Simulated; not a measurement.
# Na2TlHgF6: energies, forces and stress near the listed structure

A set of self-consistent runs on Na2TlHgF6 under swapped elements, other functionals, to map its energy surface near the listed cell.

Program: an electronic-structure code. Level of theory: DFT PBE, scalar-relativistic, plane waves, PAW. These are calculated values, not measurements.

## Step 1: Starting point

Symmetry: Fm-3m, No. 225, cubic system. The conventional cell has a = 9.211 Å, b = 9.211 Å, c = 9.211 Å, α = 90.00°, β = 90.00°, γ = 90.00°. Na (site symmetry -43m) is surrounded by 12 F at 3.26 Å. Tl (site symmetry m-3m) is surrounded by 6 F at 2.29 Å. Hg (site symmetry m-3m) is surrounded by 6 F at 2.31 Å. F (site symmetry 4mm) is surrounded by 1 Tl at 2.29 Å and 1 Hg at 2.31 Å and 4 Na at 3.26 Å.

Coordinates:

```cif
data_structure
_symmetry_space_group_name_H-M 'P 1'
_symmetry_Int_Tables_number 1
_cell_length_a 6.5130
_cell_length_b 6.5130
_cell_length_c 6.5130
_cell_angle_alpha 60.000
_cell_angle_beta 60.000
_cell_angle_gamma 60.000
_cell_volume 195.36
loop_
_atom_site_label
_atom_site_type_symbol
_atom_site_fract_x
_atom_site_fract_y
_atom_site_fract_z
_atom_site_occupancy
Na1 Na 0.75000 0.75000 0.75000 1
Na2 Na 0.25000 0.25000 0.25000 1
Tl1 Tl 0.00000 0.00000 0.00000 1
Hg1 Hg 0.50000 0.50000 0.50000 1
F1 F 0.75096 0.24904 0.24904 1
F2 F 0.24904 0.24904 0.75096 1
F3 F 0.24904 0.75096 0.75096 1
F4 F 0.24904 0.75096 0.24904 1
F5 F 0.75096 0.24904 0.75096 1
F6 F 0.75096 0.75096 0.24904 1
```

The structure comes from the Materials Project (structure only).

## Step 2: One element swapped, cell strained: Na → Li, first probe

Against the listed cell: Li takes all sites of Na, and lengths are scaled by 0.952 as a first guess of the size; strain xx, yy, zz, yz, xz, xy = -3.1, -3.1, -3.1, +0.0, +0.0, +0.0 %; atoms moved by 0.03 Å root mean square, at most 0.04 Å.

The input, input.yaml:

```yaml
crystal:
  lattice:
    - [0.0, 4.2471270221, 4.2471270221]
    - [4.2471270221, 0.0, 4.2471270221]
    - [4.2471270221, 4.2471270221, 0.0]
  atoms:
    - { symbol: Li, position: [0.75, 0.75, 0.75] }
    - { symbol: Li, position: [0.25, 0.25, 0.25] }
    - { symbol: Tl, position: [0.0, 0.0, 0.0] }
    - { symbol: Hg, position: [0.5, 0.5, 0.5] }
    - { symbol: F, position: [0.7551608184, 0.2448391816, 0.2448391816] }
    - { symbol: F, position: [0.2448391816, 0.2448391816, 0.7551608184] }
    - { symbol: F, position: [0.2448391816, 0.7551608184, 0.7551608184] }
    - { symbol: F, position: [0.2448391816, 0.7551608184, 0.2448391816] }
    - { symbol: F, position: [0.7551608184, 0.2448391816, 0.7551608184] }
    - { symbol: F, position: [0.7551608184, 0.7551608184, 0.2448391816] }
basis:
  ecutwfc: 420
kpoints:
  mp_grid: { grid: [4, 4, 4] }
hamiltonian:
  xc: pbe
scf:
  occupations: { method: gaussian, width: 0.1 }
output:
  forces: true
  stress: true
  eigenvalues: true
```

On the command line:

```
> dft run input.yaml --threads 2 --pin off --max-ram 2662MiB --backend cpu --events-out ev --progress --plain --runs-dir out
```

Standard output, shortened:

```text
Warning: RAYON_NUM_THREADS=2 ignored (pool sized by the plan → 2); use --threads N
[...]
Pseudopotentials: kind: paw
Pseudopotential: Li, paw, valence charge 3, recommended cutoff 420 eV (normal), Li.paw
Pseudopotential: Tl, paw, valence charge 13, recommended cutoff 420 eV (normal), Tl.paw
Pseudopotential: Hg, paw, valence charge 20, recommended cutoff 420 eV (normal), Hg.paw
Pseudopotential: F, paw, valence charge 7, recommended cutoff 420 eV (normal), F.paw
Functional definition: PBE
[...]
Crystal: 10 atoms, lattice volume = 153.220 Å³
Basis set: ecut = 420 eV, 2975 PW (Γ), exchange–correlation on 90×90×90 points (8 copies of the dense FFT grid, shifted against one another)
Bands: 51, of which v1, the nominal top of the filled ones, is band 41 counted from 1 (40 counted from 0)
Symmetry: 48 space group operations
Space group: Fm-3m (ITA 225), of the structure as read, at distance tolerance 5.4e-5 Å
k-points: 8 of 64
[...]
SCF iter   1: F=—  HF=-30515.500916 eV  |F-HF|=—  |Δ(HF+E_count)|=         —  Δρ=2.76e-3  dr2=1.80e-2  ethr=1.77e-3  ⟨swp⟩=6.6  Hψ=1599  notcnv=0
[...]
SCF iter   7: F=-30515.498579 eV  HF=-30515.498579 eV  |F-HF|=4.09e-8  |Δ(HF+E_count)|=   5.66e-8  Δρ=6.35e-6  dr2=8.08e-8  ethr=1.23e-10  ⟨swp⟩=4.4  Hψ=1668  notcnv=0
[...]
SCF converged after 7 iterations
Free energy (F): -30515.498579 eV
[...]
E sigma→0 (E₀):  -30515.491315 eV
Entropy (-TS):   -0.014527 eV (-1.453 meV/atom)
Fermi energy:    7.325320 eV
[...]
--- Forces (eV/Å), atoms counted from 1 ---
  atom   1  Li     0.00000000     0.00000000     0.00000000
  atom   2  Li    -0.00000000    -0.00000000    -0.00000000
  atom   3  Tl    -0.00000000     0.00000000     0.00000000
  atom   4  Hg     0.00000000    -0.00000000    -0.00000000
  atom   5  F      0.75224695    -0.00000000     0.00000000
  atom   6  F     -0.00000000     0.00000000     0.75224695
  atom   7  F     -0.75224695     0.00000000     0.00000000
  atom   8  F      0.00000000     0.75224695    -0.00000000
[...]
--- Stress (GPa, compression-positive) ---
       19.204724      -0.000000      -0.000000
       -0.000000      19.204724      -0.000000
       -0.000000      -0.000000      19.204724
  P = ⅓ Tr σ = 19.2047 GPa (192.047 kbar)
--- Band table (eV; the first three rows and the last of 8) ---
[...]
```

Run time: 5.5 s. Hardware: 2 threads of an x86-64 CPU, shared host; peak memory 0.51 GiB.

## Step 3: Substitution of an element, cell strained: Na → Li

Changes to input.yaml since step 2:

```diff
@@ -19,3 +19,3 @@
 kpoints:
-  mp_grid: { grid: [4, 4, 4] }
+  mp_grid: { grid: [8, 8, 8] }
 hamiltonian:
```

On the command line:

```
> dft run input.yaml --threads 2 --pin off --max-ram 2662MiB --backend cpu --events-out ev --progress --plain --runs-dir out
```

Standard output, shortened:

```text
Warning: RAYON_NUM_THREADS=2 ignored (pool sized by the plan → 2); use --threads N
[...]
[... 6 set-up lines as earlier in the session ...]
[...]
Crystal: 10 atoms, lattice volume = 153.220 Å³
Basis set: ecut = 420 eV, 2975 PW (Γ), exchange–correlation on 90×90×90 points (8 copies of the dense FFT grid, shifted against one another)
Bands: 51, of which v1, the nominal top of the filled ones, is band 41 counted from 1 (40 counted from 0)
[... 2 set-up lines as earlier in the session ...]
[...]
SCF converged after 8 iterations
Free energy (F): -30515.543283 eV
[...]
E sigma→0 (E₀):  -30515.542145 eV
Entropy (-TS):   -0.002276 eV (-0.228 meV/atom)
Fermi energy:    7.132918 eV
[...]
--- Forces (eV/Å), atoms counted from 1 ---
  atom   1  Li     0.00000000    -0.00000000    -0.00000000
  atom   2  Li     0.00000000     0.00000000     0.00000000
  atom   3  Tl    -0.00000000     0.00000000     0.00000000
  atom   4  Hg     0.00000000    -0.00000000    -0.00000000
  atom   5  F      0.69663221    -0.00000000    -0.00000000
  atom   6  F     -0.00000000     0.00000000     0.69663221
  atom   7  F     -0.69663221     0.00000000    -0.00000000
  atom   8  F      0.00000000     0.69663221     0.00000000
[...]
--- Stress (GPa, compression-positive) ---
       19.154292       0.000000      -0.000000
        0.000000      19.154292      -0.000000
        0.000000      -0.000000      19.154292
  P = ⅓ Tr σ = 19.1543 GPa (191.543 kbar)
--- Band table (eV; the first three rows and the last of 29) ---
[...]
```

Run time: 13 s. Hardware: 2 threads of an x86-64 CPU, shared host; peak memory 0.58 GiB.

## Step 4: Changed: xc_grid 4, occupations.method fermi_dirac, occupations.width 0.001, mixing.algorithm broyden, mixing.beta 0.05

Changes to input.yaml since step 3:

```diff
@@ -18,2 +18,3 @@
   ecutwfc: 420
+  xc_grid: 4
 kpoints:
@@ -23,6 +24,7 @@
 scf:
-  occupations: { method: gaussian, width: 0.1 }
+  occupations: { method: fermi_dirac, width: 0.001 }
+  mixing: { algorithm: broyden, beta: 0.05 }
 output:
   forces: true
+  eigenvalues: true
   stress: true
-  eigenvalues: true
```

On the command line:

```
> dft run input.yaml --threads 2 --pin off --max-ram 2662MiB --backend cpu --events-out ev --progress --plain --runs-dir out
```

Standard output, shortened:

```text
Warning: RAYON_NUM_THREADS=2 ignored (pool sized by the plan → 2); use --threads N
[...]
[... 6 set-up lines as earlier in the session ...]
[...]
Crystal: 10 atoms, lattice volume = 153.220 Å³
Basis set: ecut = 420 eV, 2975 PW (Γ), exchange–correlation on 180×180×180 points (64 copies of the dense FFT grid, shifted against one another)
Bands: 51, of which v1, the nominal top of the filled ones, is band 41 counted from 1 (40 counted from 0)
[... 1 set-up line as earlier in the session ...]
[...]
Free energy (F): -30515.542474 eV
[...]
E sigma→0 (E₀):  -30515.542466 eV
Entropy (-TS):   -0.000016 eV (-0.002 meV/atom)
Fermi energy:    7.129902 eV
[...]
--- Forces (eV/Å), atoms counted from 1 ---
  atom   1  Li    -0.00000000     0.00000000     0.00000000
  atom   2  Li    -0.00000000     0.00000000    -0.00000000
  atom   3  Tl     0.00000000     0.00000000    -0.00000000
  atom   4  Hg     0.00000000    -0.00000000     0.00000000
  atom   5  F      0.69611522    -0.00000000    -0.00000000
  atom   6  F     -0.00000000     0.00000000     0.69611522
  atom   7  F     -0.69611522     0.00000000     0.00000000
  atom   8  F      0.00000000     0.69611522    -0.00000000
[...]
--- Stress (GPa, compression-positive) ---
       19.152886       0.000000      -0.000000
        0.000000      19.152886       0.000000
       -0.000000      -0.000000      19.152886
  P = ⅓ Tr σ = 19.1529 GPa (191.529 kbar)
--- Band table (eV; the first three rows and the last of 29) ---
[...]
```

It took 21 s on 2 threads of an x86-64 CPU, shared host; peak memory 0.79 GiB.

```csv
run,ending,energy change,pressure (GPa),gap (eV),force (eV/Å),cycles,time
step 3,converged,0,19.2,0.00,0.70,8,13 s
variant,converged,0.0 meV/atom (σ→0),19.2,0.00,0.70,14,21 s
```

Changing the numerical grids, smearing and mixing leaves the energy as it was (0.0 meV/atom). Cost: 14 SCF cycles against 8, 21 s against 13 s.

## Step 5: Another functional, on a distorted cell: LDA

What differs from the listed cell: strain xx, yy, zz, yz, xz, xy = -3.8, -3.8, -3.8, +0.0, +0.0, +0.0 %; atoms moved by 0.06 Å root mean square, at most 0.08 Å.

The input, input.yaml:

```yaml
crystal:
  lattice:
    - [0.0, 4.4297606245, 4.4297606245]
    - [4.4297606245, 0.0, 4.4297606245]
    - [4.4297606245, 4.4297606245, 0.0]
  atoms:
    - { symbol: Na, position: [0.75, 0.75, 0.75] }
    - { symbol: Na, position: [0.25, 0.25, 0.25] }
    - { symbol: Tl, position: [0.0, 0.0, 0.0] }
    - { symbol: Hg, position: [0.5, 0.5, 0.5] }
    - { symbol: F, position: [0.7425463633, 0.2574536367, 0.2574536367] }
    - { symbol: F, position: [0.2574536367, 0.2574536367, 0.7425463633] }
    - { symbol: F, position: [0.2574536367, 0.7425463633, 0.7425463633] }
    - { symbol: F, position: [0.2574536367, 0.7425463633, 0.2574536367] }
    - { symbol: F, position: [0.7425463633, 0.2574536367, 0.7425463633] }
    - { symbol: F, position: [0.7425463633, 0.7425463633, 0.2574536367] }
basis:
  ecutwfc: 420
kpoints:
  mp_grid: { grid: [8, 8, 8] }
hamiltonian:
  xc: lda
scf:
  occupations: { method: gaussian, width: 0.1 }
output:
  forces: true
  stress: true
  eigenvalues: true
```

On the command line:

```
> dft run input.yaml --threads 2 --pin off --max-ram 2662MiB --backend cpu --events-out ev --progress --plain --runs-dir out
```

Standard output, shortened:

```text
Warning: RAYON_NUM_THREADS=2 ignored (pool sized by the plan → 2); use --threads N
[...]
[... 1 set-up line as earlier in the session ...]
Pseudopotential: Na, paw, valence charge 9, recommended cutoff 420 eV (normal), Na.paw
[... 3 set-up lines as earlier in the session ...]
Functional definition: SPW92
[...]
Crystal: 10 atoms, lattice volume = 173.848 Å³
Basis set: ecut = 420 eV, 3479 PW (Γ)
Bands: 57, of which v1, the nominal top of the filled ones, is band 47 counted from 1 (46 counted from 0)
[... 1 set-up line as earlier in the session ...]
Space group: Fm-3m (ITA 225), of the structure as read, at distance tolerance 5.6e-5 Å
k-points: 29 of 512
[...]
SCF converged after 7 iterations
Free energy (F): -32365.729173 eV
[...]
E sigma→0 (E₀):  -32365.725490 eV
Entropy (-TS):   -0.007368 eV (-0.737 meV/atom)
Fermi energy:    4.915729 eV
[...]
--- Forces (eV/Å), atoms counted from 1 ---
  atom   1  Na    -0.00000000     0.00000000     0.00000000
  atom   2  Na     0.00000000    -0.00000000     0.00000000
  atom   3  Tl     0.00000000    -0.00000000    -0.00000000
  atom   4  Hg     0.00000000    -0.00000000    -0.00000000
  atom   5  F     -0.81261707    -0.00000000     0.00000000
  atom   6  F      0.00000000     0.00000000    -0.81261707
  atom   7  F      0.81261707     0.00000000    -0.00000000
  atom   8  F      0.00000000    -0.81261707     0.00000000
[...]
--- Stress (GPa, compression-positive) ---
        2.269175      -0.000000      -0.000000
        0.000000       2.269175       0.000000
       -0.000000       0.000000       2.269175
  P = ⅓ Tr σ = 2.2692 GPa (22.692 kbar)
--- Band table (eV; the first three rows and the last of 29) ---
[...]
```

Wall time 17 s (2 threads of an x86-64 CPU, shared host); peak memory 0.6 GiB.

## Step 6: All points side by side

| step | case | energy (meV/atom) | pressure (GPa) | largest force (eV/Å) | gap on the mesh (eV) |
| --- | --- | --- | --- | --- | --- |
| 3 | substitution of an element, cell strained: Na → Li | n/a | 19.2 | 0.70 | 0.00 |
| 5 | another functional, on a distorted cell: LDA | n/a | 2.3 | 0.81 | 0.00 |

Other atoms or functionals have another zero of energy (n/a). A gap of 0.00 means none on the mesh at this level.

What this shows: The runs treat Hg, Tl without spin-orbit coupling. Spin polarisation is off in the runs that give these values; a magnetic solution could lie lower.
